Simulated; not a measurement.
**C₃H₄BF: a spread of methods and bases**

How do the results and run time of C₃H₄BF respond when the settings are drawn wide?

Computed with an electronic-structure code, Gaussian basis. Level: the settings change from run to run.

### Step 1. The relaxed structure

An earlier PBE0-D4 in a triple-zeta def2 set relaxation fixed the geometry.

SMILES `C=C1BC1F`, 9 atoms, charge 0, spin multiplicity 1.

Atoms are counted from 1 here; the program's logs count them from 0.

Bond lengths: C1–C2 1.329 Å, C1–H6 1.086 Å, C1–H7 1.088 Å, C2–B3 1.498 Å, C2–C4 1.473 Å, B3–C4 1.550 Å, B3–H8 1.183 Å, C4–F5 1.374 Å, C4–H9 1.094 Å. Angles: C2–C1–H6 121.0°, C2–C1–H7 122.0°, H6–C1–H7 117.0°, C1–C2–B3 141.5°, C1–C2–C4 141.4°, B3–C2–C4 62.9°, C2–B3–C4 57.7°, C2–B3–H8 148.1°, C4–B3–H8 150.8°, C2–C4–B3 59.4°, C2–C4–F5 123.4°, C2–C4–H9 112.2°, B3–C4–F5 127.1°, B3–C4–H9 114.9°, F5–C4–H9 110.7°.

### Step 2. revPBE0/6-31G

Set apart from the defaults: D4 dispersion.

Contents of in.yaml:

```yaml
crystal:
  periodic: [false, false, false]
  atoms:
    - {symbol: C, position_ang: [0.391320, 0.930484, 1.178333]}
    - {symbol: C, position_ang: [0.308855, -0.049568, 0.283757]}
    - {symbol: B, position_ang: [-0.531930, -1.233683, -0.085161]}
    - {symbol: C, position_ang: [0.068882, -0.281745, -1.150454]}
    - {symbol: F, position_ang: [-0.613866, 0.599108, -1.954823]}
    - {symbol: H, position_ang: [0.376976, 0.717903, 2.242996]}
    - {symbol: H, position_ang: [0.462699, 1.974880, 0.883620]}
    - {symbol: H, position_ang: [-1.331744, -2.039604, 0.246515]}
    - {symbol: H, position_ang: [0.957408, -0.664077, -1.661982]}
basis:
  gaussian: {orbitals: 6-31G}
hamiltonian: {xc: {name: revPBE0}, dispersion: d4}
```

Started as:

```bash
$ dft run in.yaml --threads 2 --pin off --events-out ev --progress --plain --max-ram 4352MiB
```

Standard output:

```text
Functional definition: revPBE0
  name "revPBE0"
  cite "Zhang & Yang, Phys. Rev. Lett. 80, 890 (1998) doi:10.1103/PhysRevLett.80.890"
  cite "Adamo & Barone, J. Chem. Phys. 110, 6158 (1999) doi:10.1063/1.478522"
  cite "Perdew, Burke & Ernzerhof, Phys. Rev. Lett. 77, 3865 (1996) doi:10.1103/PhysRevLett.77.3865"
  parameter a = 0.25
  parameter kappa = 1.245
  parameter beta = 0.06672455060314922
  exchange = (1 - a)*pbe_x(kappa = kappa, mu = beta*pi^2/3) + a*exact_x
  correlation = pbe_c(beta = beta)
710 factors; integrals over basis functions are off by at most 2.5e-4 eV
mean field evaluation 1: about -6558.6147 eV, gradient 3.3e1 eV
mean field evaluation 2: about -6557.9594 eV, gradient 3.6e1 eV
mean field evaluation 4: about -6561.3439 eV, gradient 2.3e0 eV
mean field evaluation 8: about -6561.5623 eV, gradient 3.4e-1 eV
mean field evaluation 16: about -6561.5625 eV, gradient 3.3e-5 eV
mean field -6561.56254998 eV, -241.1329761250 hartree, gradient 3.3e-5 eV, S^2 0.000000; 0 other end points of the search recorded, 0 dependent functions left out
reference -6561.56256969 eV, -241.1329768493 hartree; 18, 18 occupied and 35, 35 virtual orbitals, 710 factors
Total energy: -6561.92484348 eV, -241.1462901654 hartree
```

Wall time 0.4 s (2 threads of AMD EPYC 9B45, shared host).

### Step 3. LC-wPBE/6-31++G**

Options: atoms shaken by 0.15 Å, density fitting with def2-universal-jkfit, relativity set to scalar.

Contents of in.yaml:

```yaml
crystal:
  periodic: [false, false, false]
  atoms:
    - {symbol: C, position_ang: [0.453356, 0.778949, 1.359347]}
    - {symbol: C, position_ang: [0.408992, -0.138586, 0.527197]}
    - {symbol: B, position_ang: [-0.479765, -1.051962, -0.107347]}
    - {symbol: C, position_ang: [0.297784, 0.017099, -1.222286]}
    - {symbol: F, position_ang: [-0.982747, 0.573621, -1.777184]}
    - {symbol: H, position_ang: [0.479445, 1.019213, 2.247934]}
    - {symbol: H, position_ang: [0.531558, 1.902376, 0.959634]}
    - {symbol: H, position_ang: [-1.249965, -2.144140, 0.388955]}
    - {symbol: H, position_ang: [0.839288, -0.749676, -1.511775]}
basis:
  gaussian: {orbitals: "6-31++G**", fitting: {mean_field: def2-universal-jkfit}}
hamiltonian: {xc: {name: LC-wPBE}, pseudopotentials: {relativity: scalar}}
output: {forces: true}
```

Same command.

Standard output:

```text
Functional definition: LC-wPBE
  name "LC-wPBE"
  cite "Vydrov & Scuseria, J. Chem. Phys. 125, 234109 (2006) doi:10.1063/1.2409292"
  cite "Heyd & Scuseria, J. Chem. Phys. 120, 7274 (2004) doi:10.1063/1.1668634"
  cite "Ernzerhof & Perdew, J. Chem. Phys. 109, 3313 (1998) doi:10.1063/1.476928"
  cite "Perdew, Burke & Ernzerhof, Phys. Rev. Lett. 77, 3865 (1996) doi:10.1103/PhysRevLett.77.3865"
  parent pbe
  parameter omega = 0.4/bohr
  exchange = pbe_x_sr(omega) + exact_x_lr(omega)
  correlation = pbe_c
449 factors; integrals over basis functions are off by at most 3.4e-1 eV
449 factors; integrals over basis functions are off by at most 4.3e-4 eV
mean field evaluation 1: about -6556.3995 eV, gradient 3.9e1 eV
mean field evaluation 2: about -6558.7908 eV, gradient 2.7e1 eV
mean field evaluation 4: about -6560.3391 eV, gradient 2.5e0 eV
mean field evaluation 8: about -6560.3564 eV, gradient 8.6e-2 eV
mean field evaluation 16: about -6560.3565 eV, gradient 7.5e-5 eV
mean field -6560.35650681 eV, -241.0886548558 hartree, gradient 7.6e-5 eV, S^2 0.000000; 0 other end points of the search recorded, 0 dependent functions left out
the calculation of the forces begins
reference -6560.35650682 eV, -241.0886548563 hartree; 18, 18 occupied and 101, 101 virtual orbitals, 449 factors
Total energy: -6560.35650682 eV, -241.0886548563 hartree
Relativity: scalar
Atom 0 at     0.453356     0.778949     1.359347 Å, force     0.723015     7.451309    -6.231100 eV/Å
Atom 1 at     0.408992    -0.138586     0.527197 Å, force    -0.129367    -2.437663    -5.639703 eV/Å
Atom 2 at    -0.479765    -1.051962    -0.107347 Å, force    -0.595599    -3.657376     0.393552 eV/Å
Atom 3 at     0.297784     0.017099    -1.222286 Å, force    -7.128767     1.813209     6.885422 eV/Å
Atom 4 at    -0.982747     0.573621    -1.777184 Å, force     2.871974    -0.360952    -0.026804 eV/Å
Atom 5 at     0.479445     1.019213     2.247934 Å, force     0.016007     0.229977    10.126803 eV/Å
Atom 6 at     0.531558     1.902376     0.959634 Å, force    -0.080064    -2.338149    -0.055815 eV/Å
Atom 7 at    -1.249965    -2.144140     0.388955 Å, force     1.433531     2.849145    -1.785735 eV/Å
Atom 8 at     0.839288    -0.749676    -1.511775 Å, force     2.889271    -3.549501    -3.666619 eV/Å
Dipole moment:     0.213485    -0.048567     0.572165 e Å
```

Run time: 0.85 s. Hardware: 2 threads of AMD EPYC 9B45, shared host.

Largest force 10.129 eV/Å, dipole 2.94 D.

### Step 4. B3LYP/cc-pVTZ

This run has unrestricted orbitals, coordinates scaled by 0.92, the search for lower states set to off.

Contents of in.yaml:

```yaml
crystal:
  periodic: [false, false, false]
  atoms:
    - {symbol: C, position_ang: [0.360014, 0.856046, 1.084067]}
    - {symbol: C, position_ang: [0.284147, -0.045602, 0.261056]}
    - {symbol: B, position_ang: [-0.489376, -1.134989, -0.078348]}
    - {symbol: C, position_ang: [0.063371, -0.259205, -1.058418]}
    - {symbol: F, position_ang: [-0.564757, 0.551180, -1.798437]}
    - {symbol: H, position_ang: [0.346818, 0.660471, 2.063556]}
    - {symbol: H, position_ang: [0.425683, 1.816890, 0.812930]}
    - {symbol: H, position_ang: [-1.225204, -1.876436, 0.226794]}
    - {symbol: H, position_ang: [0.880815, -0.610950, -1.529024]}
basis:
  gaussian: {orbitals: cc-pVTZ}
magnetization: {spin_polarized: true, initial_magnetization: 0}
hamiltonian: {xc: {name: B3LYP}}
scf: {lower_state_search: off}
output: {forces: true}
```

The command is unchanged.

Standard output:

```text
Functional definition: B3LYP
  name "B3LYP"
  cite "Stephens, Devlin, Chabalowski & Frisch, J. Phys. Chem. 98, 11623 (1994) doi:10.1021/j100096a001"
  cite "Becke, Phys. Rev. A 38, 3098 (1988) doi:10.1103/PhysRevA.38.3098"
  cite "Lee, Yang & Parr, Phys. Rev. B 37, 785 (1988) doi:10.1103/PhysRevB.37.785"
  cite "Vosko, Wilk & Nusair, Can. J. Phys. 58, 1200 (1980) doi:10.1139/p80-159"
  parameter a0 = 0.2
  parameter ax = 0.72
  parameter ac = 0.81
  exchange = (1 - a0 - ax)*slater_x + ax*b88_x + a0*exact_x
  correlation = (1 - ac)*vwn_rpa_c + ac*lyp_c
these checks for a lower state are left out or cut short: stability, starts, cluster_reference, orbital_swaps, neighbouring_geometries, increment
1090 factors; their error is unknown
mean field evaluation 1: about -6557.0858 eV, gradient 4.7e1 eV
mean field evaluation 2: about -6550.9092 eV, gradient 5.7e1 eV
mean field evaluation 4: about -6566.6766 eV, gradient 2.9e0 eV
mean field evaluation 8: about -6566.7089 eV, gradient 6.5e-2 eV
mean field evaluation 16: about -6566.6951 eV, gradient 2.4e-4 eV
mean field -6566.69510342 eV, -241.3215939849 hartree, gradient 2.4e-6 eV, S^2 0.000000; 0 other end points of the search recorded, 0 dependent functions left out
the calculation of the forces begins
reference -6566.69533650 eV, -241.3216025503 hartree; 18, 18 occupied and 188, 188 virtual orbitals, 1090 factors
Total energy: -6566.69533650 eV, -241.3216025503 hartree
Atom 0 at     0.360014     0.856046     1.084067 Å, force     0.376230     3.386911     3.271349 eV/Å
Atom 1 at     0.284147    -0.045602     0.261056 Å, force     2.712015    -2.289631    -0.138111 eV/Å
Atom 2 at    -0.489376    -1.134989    -0.078348 Å, force    -1.808874    -4.045381     0.755091 eV/Å
Atom 3 at     0.063371    -0.259205    -1.058418 Å, force     0.649527    -1.026090    -1.937207 eV/Å
Atom 4 at    -0.564757     0.551180    -1.798437 Å, force    -3.296950     4.268960    -4.010505 eV/Å
Atom 5 at     0.346818     0.660471     2.063556 Å, force     0.004925    -0.568269     3.811136 eV/Å
Atom 6 at     0.425683     1.816890     0.812930 Å, force     0.191320     3.733779    -0.897672 eV/Å
Atom 7 at    -1.225204    -1.876436     0.226794 Å, force    -1.981665    -1.895343     0.809367 eV/Å
Atom 8 at     0.880815    -0.610950    -1.529024 Å, force     3.153472    -1.564936    -1.663448 eV/Å
Dipole moment:     0.187021     0.015670     0.244445 e Å
Checks for a lower state left out: stability, starts, cluster_reference, orbital_swaps, neighbouring_geometries, increment
```

Run time: 1.9 s. Hardware: 2 threads of AMD EPYC 9B45, shared host; peak memory 0.5 GiB.

Largest force 6.721 eV/Å, dipole 1.48 D, ⟨S²⟩ 0.000.

### Step 5. r2SCAN0/aug-pcseg-2

This run has charge -1, multiplicity 2.

Contents of in.yaml:

```yaml
crystal:
  periodic: [false, false, false]
  atoms:
    - {symbol: C, position_ang: [0.391320, 0.930484, 1.178333]}
    - {symbol: C, position_ang: [0.308855, -0.049568, 0.283757]}
    - {symbol: B, position_ang: [-0.531930, -1.233683, -0.085161]}
    - {symbol: C, position_ang: [0.068882, -0.281745, -1.150454]}
    - {symbol: F, position_ang: [-0.613866, 0.599108, -1.954823]}
    - {symbol: H, position_ang: [0.376976, 0.717903, 2.242996]}
    - {symbol: H, position_ang: [0.462699, 1.974880, 0.883620]}
    - {symbol: H, position_ang: [-1.331744, -2.039604, 0.246515]}
    - {symbol: H, position_ang: [0.957408, -0.664077, -1.661982]}
basis:
  gaussian: {orbitals: aug-pcseg-2}
total_charge: -1
magnetization: {spin_polarized: true, initial_magnetization: 1}
hamiltonian: {xc: {name: r2SCAN0}}
output: {forces: true}
```

Same command.

Standard output:

```text
Functional definition: r2SCAN0
  name "r2SCAN0"
  cite "Bursch, Neugebauer, Ehlert & Grimme, J. Chem. Phys. 156, 134105 (2022) doi:10.1063/5.0086040"
  cite "Furness, Kaplan, Ning, Perdew & Sun, J. Phys. Chem. Lett. 11, 8208 (2020) doi:10.1021/acs.jpclett.0c02405"
  cite "Furness, Kaplan, Ning, Perdew & Sun, J. Phys. Chem. Lett. 11, 9248 (2020) doi:10.1021/acs.jpclett.0c03077"
  parent r2scan
  parameter a = 0.25
  parameter k0 = 0.174
  parameter k1 = 0.065
  parameter a1 = 4.9479
  exchange = (1 - a)*r2scan_x(k0 = k0, k1 = k1, a1 = a1) + a*exact_x
  correlation = r2scan_c
1243 factors; their error is unknown
mean field evaluation 1: about -6558.2581 eV, gradient 3.7e1 eV
mean field evaluation 2: about -6528.0148 eV, gradient 6.7e1 eV
mean field evaluation 4: about -6564.9155 eV, gradient 7.0e0 eV
mean field evaluation 8: about -6565.1533 eV, gradient 2.0e-1 eV
mean field evaluation 16: about -6565.1425 eV, gradient 5.1e-3 eV
mean field evaluation 32: about -6563.0035 eV, gradient 9.9e0 eV
mean field -6565.14250041 eV, -241.2645368768 hartree, gradient 5.4e-6 eV, S^2 0.782188; 3 other end points of the search recorded, 0 dependent functions left out
the calculation of the forces begins
reference -6565.14256529 eV, -241.2645392611 hartree; 19, 18 occupied and 303, 304 virtual orbitals, 1243 factors
Total energy: -6565.14256529 eV, -241.2645392611 hartree
Atom 0 at     0.391320     0.930484     1.178333 Å, force     0.753036     1.520345     0.942391 eV/Å
Atom 1 at     0.308855    -0.049568     0.283757 Å, force    -1.886445    -1.678173    -0.900889 eV/Å
Atom 2 at    -0.531930    -1.233683    -0.085161 Å, force     0.643109     0.229015     0.181398 eV/Å
Atom 3 at     0.068882    -0.281745    -1.150454 Å, force     1.232235    -1.389546     1.021176 eV/Å
Atom 4 at    -0.613866     0.599108    -1.954823 Å, force    -0.545180     0.949789    -0.719948 eV/Å
Atom 5 at     0.376976     0.717903     2.242996 Å, force    -0.155380     0.104345    -0.116943 eV/Å
Atom 6 at     0.462699     1.974880     0.883620 Å, force     0.202335    -0.032256     0.122519 eV/Å
Atom 7 at    -1.331744    -2.039604     0.246515 Å, force    -0.105269    -0.147379     0.013988 eV/Å
Atom 8 at     0.957408    -0.664077    -1.661982 Å, force    -0.138441     0.443860    -0.543693 eV/Å
Dipole moment:     0.067194     0.329732    -0.196250 e Å
```

It took 21 s on 2 threads of AMD EPYC 9B45, shared host; peak memory 1.5 GiB.

Largest force 2.681 eV/Å, ⟨S²⟩ 0.782.

### Step 6. CCSD/ANO-RCC-VTZP

Changes to in.yaml since step 5:

```diff
@@ -13,6 +13,4 @@
 basis:
-  gaussian: {orbitals: aug-pcseg-2}
-total_charge: -1
-magnetization: {spin_polarized: true, initial_magnetization: 1}
-hamiltonian: {xc: {name: r2SCAN0}}
-output: {forces: true}
+  gaussian: {orbitals: ANO-RCC-VTZP}
+hamiltonian: {xc: {name: HF}}
+correlation: {method: ccsd}
```

Same command.

Standard output:

```text
Functional definition: HF
  name "HF"
  cite "Fock, Z. Phys. 61, 126 (1930) doi:10.1007/BF01340294"
  parent pbe
  exchange = exact_x
  correlation = 0
1212 factors; integrals over basis functions are off by at most 1.2e-3 eV
mean field evaluation 1: about -6532.3732 eV, gradient 3.2e1 eV
mean field evaluation 2: about -6532.5045 eV, gradient 3.2e1 eV
mean field evaluation 4: about -6535.4790 eV, gradient 4.3e0 eV
mean field evaluation 8: about -6535.5540 eV, gradient 4.4e-1 eV
mean field evaluation 16: about -6532.3736 eV, gradient 3.2e1 eV
mean field -6535.55654204 eV, -240.1772729608 hartree, gradient 4.2e-6 eV, S^2 0.000000; 0 other end points of the search recorded, 0 dependent functions left out; unrestricted orbitals would lower it
5 core orbitals not correlated: weight in the atoms' cores, before any rotation towards them, 1.000 or more for the frozen orbitals, at most 0.000 for the correlated occupied ones
reference -6535.55654204 eV, -240.1772729608 hartree; 13, 13 occupied and 188, 188 virtual orbitals, 1212 factors
second order -22.43148964 eV of doubles, -0.00000000 eV of singles
cycle   1  -22.50574022 eV  change   -7.4e-2 eV  update   1.1e-1
cycle   2  -23.07720073 eV  change   -5.7e-1 eV  update   3.4e-2
cycle   3  -23.21451565 eV  change   -1.4e-1 eV  update   1.8e-2
cycle   4  -23.20290166 eV  change    1.2e-2 eV  update   5.5e-3
cycle   5  -23.20042881 eV  change    2.5e-3 eV  update   3.2e-3
cycle   6  -23.20255117 eV  change   -2.1e-3 eV  update   1.6e-3
cycle   7  -23.20220354 eV  change    3.5e-4 eV  update   8.7e-4
cycle   8  -23.20178885 eV  change    4.1e-4 eV  update   3.7e-4
cycle   9  -23.20195652 eV  change   -1.7e-4 eV  update   1.7e-4
cycle  10  -23.20198167 eV  change   -2.5e-5 eV  update   6.3e-5
cycle  11  -23.20194321 eV  change    3.8e-5 eV  update   3.2e-5
cycle  12  -23.20198188 eV  change   -3.9e-5 eV  update   1.4e-5
cycle  13  -23.20198491 eV  change   -3.0e-6 eV  update   5.7e-6
Total energy: -6558.75852695 eV, -241.0299301792 hartree
Relativity: scalar
```

It took 17 s on 2 threads of AMD EPYC 9B45, shared host; peak memory 2.9 GiB.

T1 0.014.

### Step 7. HF/def2-mTZVP

This run has multiplicity 3.

Changes to in.yaml since step 6:

```diff
@@ -13,4 +13,5 @@
 basis:
-  gaussian: {orbitals: ANO-RCC-VTZP}
+  gaussian: {orbitals: def2-mTZVP}
+magnetization: {spin_polarized: true, initial_magnetization: 2}
 hamiltonian: {xc: {name: HF}}
-correlation: {method: ccsd}
+output: {forces: true}
```

Launched as before.

Standard output:

```text
Functional definition: HF
  name "HF"
  cite "Fock, Z. Phys. 61, 126 (1930) doi:10.1007/BF01340294"
  parent pbe
  exchange = exact_x
  correlation = 0
991 factors; integrals over basis functions are off by at most 1.2e-3 eV
mean field evaluation 1: about -6524.0137 eV, gradient 2.5e1 eV
mean field evaluation 2: about -6524.0229 eV, gradient 2.5e1 eV
mean field evaluation 4: about -6527.9833 eV, gradient 4.2e0 eV
mean field evaluation 8: about -6528.3689 eV, gradient 3.5e-1 eV
mean field evaluation 16: about -6528.3782 eV, gradient 1.5e-1 eV
mean field evaluation 32: about -6528.1908 eV, gradient 1.7e0 eV
mean field evaluation 64: about -6528.1387 eV, gradient 8.0e-1 eV
mean field evaluation 96: about -6527.5238 eV, gradient 1.4e0 eV
mean field evaluation 128: about -6528.4730 eV, gradient 1.7e0 eV
mean field -6528.66862317 eV, -239.9241466110 hartree, gradient 1.9e-5 eV, S^2 2.034476; 3 other end points of the search recorded, 0 dependent functions left out
the calculation of the forces begins
reference -6528.66862317 eV, -239.9241466110 hartree; 19, 17 occupied and 88, 90 virtual orbitals, 991 factors
Total energy: -6528.66862317 eV, -239.9241466110 hartree
Atom 0 at     0.391320     0.930484     1.178333 Å, force     1.092615     6.574135     5.325861 eV/Å
Atom 1 at     0.308855    -0.049568     0.283757 Å, force    -2.418917    -6.637471    -5.415390 eV/Å
Atom 2 at    -0.531930    -1.233683    -0.085161 Å, force     0.157373     0.163635     0.355661 eV/Å
Atom 3 at     0.068882    -0.281745    -1.150454 Å, force     0.878426     0.028950    -0.163250 eV/Å
Atom 4 at    -0.613866     0.599108    -1.954823 Å, force     0.359283    -0.090479     0.471821 eV/Å
Atom 5 at     0.376976     0.717903     2.242996 Å, force     0.073786     0.135640    -0.463807 eV/Å
Atom 6 at     0.462699     1.974880     0.883620 Å, force    -0.038134    -0.423182     0.212033 eV/Å
Atom 7 at    -1.331744    -2.039604     0.246515 Å, force     0.313733     0.026621    -0.106291 eV/Å
Atom 8 at     0.957408    -0.664077    -1.661982 Å, force    -0.418164     0.222152    -0.216638 eV/Å
Dipole moment:     0.260861    -0.012517     0.403008 e Å
```

Run time: 2.1 s. Hardware: 2 threads of AMD EPYC 9B45, shared host.

Largest force 8.901 eV/Å, dipole 2.31 D, ⟨S²⟩ 2.034.

### Step 8. BHLYP/def2-SVP

This run has a grid of angular degree 47, the search for lower states set to full.

Changes to in.yaml since step 7:

```diff
@@ -13,5 +13,5 @@
 basis:
-  gaussian: {orbitals: def2-mTZVP}
-magnetization: {spin_polarized: true, initial_magnetization: 2}
-hamiltonian: {xc: {name: HF}}
+  gaussian: {orbitals: def2-SVP, final_grid: {core_spheres: 20, valence_spheres: 16, degree: 47}}
+hamiltonian: {xc: {name: BHLYP}}
+scf: {lower_state_search: full}
 output: {forces: true}
```

Launched as before.

Standard output:

```text
Functional definition: BHLYP
  name "BHLYP"
  cite "Becke, J. Chem. Phys. 98, 1372 (1993) doi:10.1063/1.464304"
  cite "Becke, Phys. Rev. A 38, 3098 (1988) doi:10.1103/PhysRevA.38.3098"
  cite "Lee, Yang & Parr, Phys. Rev. B 37, 785 (1988) doi:10.1103/PhysRevB.37.785"
  parameter a = 0.5
  exchange = (1 - a)*b88_x + a*exact_x
  correlation = lyp_c
913 factors; integrals over basis functions are off by at most 1.6e-3 eV
mean field evaluation 1: about -6554.3560 eV, gradient 3.4e1 eV
mean field evaluation 2: about -6554.8833 eV, gradient 3.4e1 eV
mean field evaluation 4: about -6557.7368 eV, gradient 3.4e0 eV
mean field evaluation 8: about -6557.7764 eV, gradient 2.9e-1 eV
mean field evaluation 16: about -6557.7767 eV, gradient 8.4e-4 eV
mean field -6557.77671228 eV, -240.9938491556 hartree, gradient 4.9e-5 eV, S^2 0.000000; 0 other end points of the search recorded, 0 dependent functions left out
the calculation of the forces begins
reference -6557.77686363 eV, -240.9938547177 hartree; 18, 18 occupied and 72, 72 virtual orbitals, 913 factors
Total energy: -6557.77686363 eV, -240.9938547177 hartree
Atom 0 at     0.391320     0.930484     1.178333 Å, force     0.037484    -0.023036    -0.075709 eV/Å
Atom 1 at     0.308855    -0.049568     0.283757 Å, force    -0.091972     0.079230     0.096490 eV/Å
Atom 2 at    -0.531930    -1.233683    -0.085161 Å, force    -0.019451     0.035980    -0.012108 eV/Å
Atom 3 at     0.068882    -0.281745    -1.150454 Å, force    -0.161168     0.286208    -0.371645 eV/Å
Atom 4 at    -0.613866     0.599108    -1.954823 Å, force     0.209715    -0.346466     0.359107 eV/Å
Atom 5 at     0.376976     0.717903     2.242996 Å, force    -0.036580    -0.003875     0.045803 eV/Å
Atom 6 at     0.462699     1.974880     0.883620 Å, force     0.069328     0.035955    -0.006649 eV/Å
Atom 7 at    -1.331744    -2.039604     0.246515 Å, force    -0.017117    -0.083410    -0.005667 eV/Å
Atom 8 at     0.957408    -0.664077    -1.661982 Å, force     0.009761     0.019414    -0.029623 eV/Å
Dipole moment:     0.185653    -0.062694     0.358791 e Å
```

Wall time 1.2 s (2 threads of AMD EPYC 9B45, shared host).

Largest force 0.541 eV/Å, dipole 1.96 D.

[end of part 1 of 2]
